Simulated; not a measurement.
# The series with 82 electrons, Pb to Ts³⁵⁺

An exercise on one series of results from a longer session: the logs are not shown, and one member is left open.

The numbers are computed with a radial shooting solver on a logarithmic mesh, Libxc functionals (non-relativistic Kohn-Sham, PBEsol, spin-polarised, spherical densities, point nucleus; open shells are filled with parallel spins first), except any that are marked as measured or tabulated.

**The system**

| Property | Result |
| --- | --- |
| electrons | 82 |
| ions | Pb, Fr⁵⁺, U¹⁰⁺, Bk¹⁵⁺, No²⁰⁺, Bh²⁵⁺, Cn³⁰⁺, Ts³⁵⁺ |
| configuration | [Hg] 6p2 |

Outer shells as boxes (Hund's rule):

[Hg] 6p2
```
[Hg] core
6p [↑ ][↑ ][  ]
```

The first run:

The run's settings:

```text
Z 82
configuration [Hg] 6p2
relativity non-relativistic
functional pbe_sol,pbe_sol
spin polarised
nucleus point
```

Among the steps run: Pb; Fr⁵⁺; U¹⁰⁺; Bk¹⁵⁺; No²⁰⁺; Bh²⁵⁺; Cn³⁰⁺; Ts³⁵⁺.

One of the session's tables, all rows but one given; the rest of the session is left out.

| ion | E (hartree) | ε(5d down) (eV) | ε(6s up) (eV) | ε(6s down) (eV) | ε(6p up) (eV) |
| --- | --- | --- | --- | --- | --- |
| Pb | -19523.1776 | -24.223 | -9.920 | -8.782 | -4.143 |
| Fr⁵⁺ | -22469.3193 | -115.44 | -70.159 | -68.144 | -58.075 |
| U¹⁰⁺ | -25639.5878 | -244.45 | -157.27 | -154.67 | -139.52 |
| Bk¹⁵⁺ | -29032.7655 | -405.48 | -267.02 | -263.92 | -243.83 |
| No²⁰⁺ | ? | ? | ? | ? | ? |
| Bh²⁵⁺ | -36485.6027 | -817.01 | -549.46 | -545.46 | -515.64 |
| Cn³⁰⁺ | -40544.6272 | -1066.0 | -720.99 | -716.56 | -681.91 |
| Ts³⁵⁺ | -44825.1251 | -1343.3 | -912.30 | -907.45 | -867.98 |

Q: Estimate the row for No²⁰⁺ from the others.

**Answer.** E (hartree): -32648.2307; ε(5d down) (eV): -596.65; ε(6s up) (eV): -397.99; ε(6s down) (eV): -394.43; ε(6p up) (eV): -369.47. In the column «E (hartree)» it lies between Bh²⁵⁺ (-36485.6027) and Bk¹⁵⁺ (-29032.7655).

The configuration is held, so it need not be the ground state of every ion.

Run times: 8 timed runs behind this took 0.15 to 0.17 s of wall time each (median 0.17 s), on one thread (processor not recorded).
